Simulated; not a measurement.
# CH₇Al₂BOSi: one molecule under many settings, part 2 of 2

Gaussian basis; the settings change from run to run. Earlier steps stand in the parts before.

## 6. B97/def2-TZVP

This run has charge +1, multiplicity 2.

in.yaml reads:

```yaml
crystal:
  periodic: [false, false, false]
  atoms:
    - {symbol: B, position_ang: [-1.338745, 0.956129, -0.481237]}
    - {symbol: C, position_ang: [0.070094, 1.381127, -0.521253]}
    - {symbol: Si, position_ang: [1.365876, 0.524456, -1.591920]}
    - {symbol: O, position_ang: [1.199947, -1.004055, -0.984718]}
    - {symbol: Al, position_ang: [0.084597, -0.596623, 0.279791]}
    - {symbol: Al, position_ang: [-0.424276, -1.932294, 2.425243]}
    - {symbol: H, position_ang: [-2.296506, 1.530279, -0.059382]}
    - {symbol: H, position_ang: [-1.568016, -0.252547, -0.743854]}
    - {symbol: H, position_ang: [0.309392, 2.366152, -0.126431]}
    - {symbol: H, position_ang: [2.716726, 1.098543, -1.352601]}
    - {symbol: H, position_ang: [1.083059, 0.582056, -3.050037]}
    - {symbol: H, position_ang: [-1.678052, -2.906709, 2.508032]}
    - {symbol: H, position_ang: [0.496409, -1.781313, 3.713168]}
basis:
  gaussian: {orbitals: def2-TZVP}
total_charge: 1
magnetization: {spin_polarized: true, initial_magnetization: 1}
hamiltonian: {xc: {name: B97}}
output: {forces: true}
```

Started as:

```bash
$ dft run in.yaml --threads 4 --pin off --events-out ev --progress --plain --max-ram 10444MiB
```

Log, cut to the lines that bear on the results:

```text
Functional definition: B97
  name "B97"
  cite "Becke, J. Chem. Phys. 107, 8554 (1997) doi:10.1063/1.475007"
[...]
      + integral(e_c_pw_opposite_spin*poly(b97_u_opposite, cos0, cos1, cos2))
1587 factors; their error is unknown
[...]
mean field -24937.02176247 eV, -916.4186468503 hartree, gradient 2.5e-5 eV, S^2 0.760429; 2 other end points of the search recorded, 0 dependent functions left out
[...]
reference -24937.02180283 eV, -916.4186483335 hartree; 33, 32 occupied and 213, 214 virtual orbitals, 1587 factors
Total energy: -24937.02180283 eV, -916.4186483335 hartree
Atom 0 at    -1.338745     0.956129    -0.481237 Å, force    -1.889726    -0.562423     0.502251 eV/Å
Atom 1 at     0.070094     1.381127    -0.521253 Å, force     0.987260     0.881815     0.155756 eV/Å
Atom 2 at     1.365876     0.524456    -1.591920 Å, force     1.404720     0.052275    -0.618102 eV/Å
Atom 3 at     1.199947    -1.004055    -0.984718 Å, force    -0.539611    -0.236334     0.691651 eV/Å
Atom 4 at     0.084597    -0.596623     0.279791 Å, force     0.435678    -0.041868    -1.379081 eV/Å
Atom 5 at    -0.424276    -1.932294     2.425243 Å, force    -0.335109    -0.785058     1.594009 eV/Å
Atom 6 at    -2.296506     1.530279    -0.059382 Å, force     0.168987     0.004130    -0.179159 eV/Å
Atom 7 at    -1.568016    -0.252547    -0.743854 Å, force     0.075937     0.058869    -0.004456 eV/Å
Atom 8 at     0.309392     2.366152    -0.126431 Å, force     0.010032     0.104949    -0.039599 eV/Å
Atom 9 at     2.716726     1.098543    -1.352601 Å, force    -0.207457    -0.009450     0.060066 eV/Å
Atom 10 at     1.083059     0.582056    -3.050037 Å, force    -0.301661     0.072070     0.083146 eV/Å
Atom 11 at    -1.678052    -2.906709     2.508032 Å, force     0.010522     0.190169    -0.491080 eV/Å
Atom 12 at     0.496409    -1.781313     3.713168 Å, force     0.180427     0.270856    -0.375401 eV/Å
Dipole moment:    -0.432580    -0.001089     0.655157 e Å
```

It took 17 s on 4 threads of Intel Xeon at 2.80GHz, shared host; peak memory 1.2 GiB.

Largest force 2.035 eV/Å, ⟨S²⟩ 0.760.

## 7. wPBEh/6-31G*

This run has the search for lower states set to full.

Changes to in.yaml since step 6:

```diff
@@ -17,6 +17,5 @@
 basis:
-  gaussian: {orbitals: def2-TZVP}
-total_charge: 1
-magnetization: {spin_polarized: true, initial_magnetization: 1}
-hamiltonian: {xc: {name: B97}}
+  gaussian: {orbitals: "6-31G*"}
+hamiltonian: {xc: {name: wPBEh}}
+scf: {lower_state_search: full}
 output: {forces: true}
```

Same command.

Log, cut to the lines that bear on the results:

```text
Functional definition: wPBEh
  name "wPBEh"
  cite "Heyd, Scuseria & Ernzerhof, J. Chem. Phys. 118, 8207 (2003) doi:10.1063/1.1564060"
  cite "Krukau, Vydrov, Izmaylov & Scuseria, J. Chem. Phys. 125, 224106 (2006) doi:10.1063/1.2404663"
  cite "Heyd & Scuseria, J. Chem. Phys. 120, 7274 (2004) doi:10.1063/1.1668634"
  cite "Ernzerhof & Perdew, J. Chem. Phys. 109, 3313 (1998) doi:10.1063/1.476928"
  cite "Perdew, Burke & Ernzerhof, Phys. Rev. Lett. 77, 3865 (1996) doi:10.1103/PhysRevLett.77.3865"
  parent pbe
[...]
1127 factors; integrals over basis functions are off by at most 1.1e-3 eV
155 factors; integrals over basis functions are off by at most 3.9e-7 eV
[...]
mean field -24933.47441848 eV, -916.2882843632 hartree, gradient 4.9e-5 eV, S^2 0.000000; 0 other end points of the search recorded, 0 dependent functions left out
[...]
Atom 3 at     1.199947    -1.004055    -0.984718 Å, force     0.195354    -0.615366    -0.102898 eV/Å
Atom 4 at     0.084597    -0.596623     0.279791 Å, force    -0.236491    -0.018988     0.447425 eV/Å
Atom 5 at    -0.424276    -1.932294     2.425243 Å, force     0.023963     0.039906    -0.087970 eV/Å
Atom 6 at    -2.296506     1.530279    -0.059382 Å, force    -0.046819     0.022957     0.039249 eV/Å
Atom 7 at    -1.568016    -0.252547    -0.743854 Å, force    -0.031018     0.026942    -0.009531 eV/Å
Atom 8 at     0.309392     2.366152    -0.126431 Å, force     0.014939     0.090676     0.063265 eV/Å
Atom 9 at     2.716726     1.098543    -1.352601 Å, force     0.052806     0.047882     0.005183 eV/Å
Atom 10 at     1.083059     0.582056    -3.050037 Å, force     0.001130     0.014142    -0.074466 eV/Å
Atom 11 at    -1.678052    -2.906709     2.508032 Å, force    -0.079340    -0.065034     0.018286 eV/Å
Atom 12 at     0.496409    -1.781313     3.713168 Å, force     0.052868     0.004783     0.088236 eV/Å
Dipole moment:    -0.086636     0.108538     0.230574 e Å
```

It took 2.4 s on 4 threads of Intel Xeon at 2.80GHz, shared host; peak memory 0.3 GiB.

Largest force 0.654 eV/Å, dipole 1.29 D.

## 8. wB97X/def2-mTZVPP

Set apart from the defaults: charge -1, multiplicity 2.

Changes to in.yaml since step 7:

```diff
@@ -17,5 +17,6 @@
 basis:
-  gaussian: {orbitals: "6-31G*"}
-hamiltonian: {xc: {name: wPBEh}}
-scf: {lower_state_search: full}
+  gaussian: {orbitals: def2-mTZVPP}
+total_charge: -1
+magnetization: {spin_polarized: true, initial_magnetization: 1}
+hamiltonian: {xc: {name: wB97X}}
 output: {forces: true}
```

Launched as before.

Log, cut to the lines that bear on the results:

```text
Functional definition: wB97X
  name "wB97X"
  cite "Chai & Head-Gordon, J. Chem. Phys. 128, 084106 (2008) doi:10.1063/1.2834918"
  cite "Becke, J. Chem. Phys. 107, 8554 (1997) doi:10.1063/1.475007"
[...]
  # The coefficients of nought are those of the uniform gas.
[...]
      + exact_x_lr(omega)
[...]
      + integral(e_c_pw_opposite_spin*poly(b97_u_opposite, 1, cos1, cos2, cos3, cos4))
1543 factors; integrals over basis functions are off by at most 1.3e-3 eV
430 factors; integrals over basis functions are off by at most 8.0e-6 eV
[...]
mean field -24948.44703106 eV, -916.8385177267 hartree, gradient 5.2e-5 eV, S^2 0.753511; 2 other end points of the search recorded, 0 dependent functions left out
[...]
reference -24948.44698850 eV, -916.8385161626 hartree; 34, 33 occupied and 134, 135 virtual orbitals, 1543 factors
Total energy: -24948.44698850 eV, -916.8385161626 hartree
[...]
Atom 3 at     1.199947    -1.004055    -0.984718 Å, force     0.446507     0.334854    -0.900762 eV/Å
Atom 4 at     0.084597    -0.596623     0.279791 Å, force    -0.390761    -1.121102     2.059348 eV/Å
Atom 5 at    -0.424276    -1.932294     2.425243 Å, force     0.124323     0.409778    -0.654453 eV/Å
Atom 6 at    -2.296506     1.530279    -0.059382 Å, force    -0.043980     0.097400    -0.009508 eV/Å
Atom 7 at    -1.568016    -0.252547    -0.743854 Å, force    -0.070682     0.333418    -0.136895 eV/Å
Atom 8 at     0.309392     2.366152    -0.126431 Å, force     0.034551    -0.046551     0.112959 eV/Å
Atom 9 at     2.716726     1.098543    -1.352601 Å, force     0.057457     0.055637    -0.102430 eV/Å
Atom 10 at     1.083059     0.582056    -3.050037 Å, force     0.123766     0.007986    -0.105995 eV/Å
Atom 11 at    -1.678052    -2.906709     2.508032 Å, force    -0.169780    -0.111174     0.018700 eV/Å
Atom 12 at     0.496409    -1.781313     3.713168 Å, force     0.089786     0.048811     0.180657 eV/Å
Dipole moment:     0.409996     1.036234    -1.293753 e Å
```

Wall time 16 s (4 threads of Intel Xeon at 2.80GHz, shared host); peak memory 0.95 GiB.

Largest force 2.377 eV/Å, ⟨S²⟩ 0.754.

## 9. PBE-QIDH/x2c-TZVPPall

Set apart from the defaults: a grid of angular degree 11, high accuracy.

Changes to in.yaml since step 8:

```diff
@@ -17,6 +17,4 @@
 basis:
-  gaussian: {orbitals: def2-mTZVPP}
-total_charge: -1
-magnetization: {spin_polarized: true, initial_magnetization: 1}
-hamiltonian: {xc: {name: wB97X}}
-output: {forces: true}
+  gaussian: {orbitals: x2c-TZVPPall, final_grid: {core_spheres: 5, valence_spheres: 4, degree: 11}}
+hamiltonian: {xc: {name: PBE-QIDH}}
+accuracy: high
```

Launched as before.

Log, cut to the lines that bear on the results:

```text
Functional definition: PBE-QIDH
  name "PBE-QIDH"
  cite "Brémond, Sancho-García, Pérez-Jiménez & Adamo, J. Chem. Phys. 141, 031101 (2014) doi:10.1063/1.4890314"
  cite "Perdew, Burke & Ernzerhof, Phys. Rev. Lett. 77, 3865 (1996) doi:10.1103/PhysRevLett.77.3865"
[...]
5483 factors; integrals over basis functions are off by at most 2.9e-8 eV
[...]
mean field -24962.21318867 eV, -917.3444146880 hartree, gradient 9.0e-8 eV, S^2 0.000000; 0 other end points of the search recorded, 0 dependent functions left out
18 core orbitals not correlated: weight in the atoms' cores, before any rotation towards them, 1.000 or more for the frozen orbitals, at most 0.000 for the correlated occupied ones
reference -24962.21319111 eV, -917.3444147774 hartree; 15, 15 occupied and 284, 284 virtual orbitals, 5483 factors
second order -24.12452665 eV of doubles, -0.00000000 eV of singles
Total energy: -24970.25469999 eV, -917.6399347781 hartree
Relativity: scalar
```

Run time: 22 s. Hardware: 4 threads of Intel Xeon at 2.80GHz, shared host; peak memory 3.1 GiB.

## 10. All runs side by side

```tsv
level	charge	multiplicity	geometry	functions	energy (eV)	time
r2SCAN/cc-pVTZ	0	1	relaxed	290	-24945.443	12 s
RPA/pcseg-2	0	1	shaken	290	-24915.289	53 s
r2SCAN/ANO-RCC-VTZP	0	3	relaxed	290	-24985.981	38 s
HSE06/pcseg-2	0	1	scaled	290	-24923.478	3.8 s
B97/def2-TZVP	1	2	relaxed	246	-24937.022	17 s
wPBEh/6-31G*	0	1	relaxed	116	-24933.474	2.4 s
wB97X/def2-mTZVPP	-1	2	relaxed	168	-24948.447	16 s
PBE-QIDH/x2c-TZVPPall	0	1	relaxed	317	-24970.255	22 s
```

## 11. Results

This closing draws on all 2 parts.

| quantity | value |
| --- | --- |
| runs | 8 |
| quickest | wPBEh/6-31G*, 2.4 s |
| slowest | RPA/pcseg-2, 53 s |
| spread of total energies, same state and geometry | 36.8 eV |
| dipole, same state and geometry | 1.15 to 1.29 D |

**Reading.** RPA/pcseg-2 took 22 times as long as wPBEh/6-31G*. The jobs differ in tasks and options as well as level. Total energies at one charge and spin differ by 37 eV between levels, so only differences within one level mean anything. Some of these runs are scalar-relativistic and others not, which shifts the totals of all-electron atoms past neon by eV; core potentials, where a basis has them, take the core out of the total altogether. At the PBE0-D4/def2-TZVP geometry and in the same state, runs without warnings or point charges leave forces up to 0.65 eV/Å (wPBEh/6-31G*).
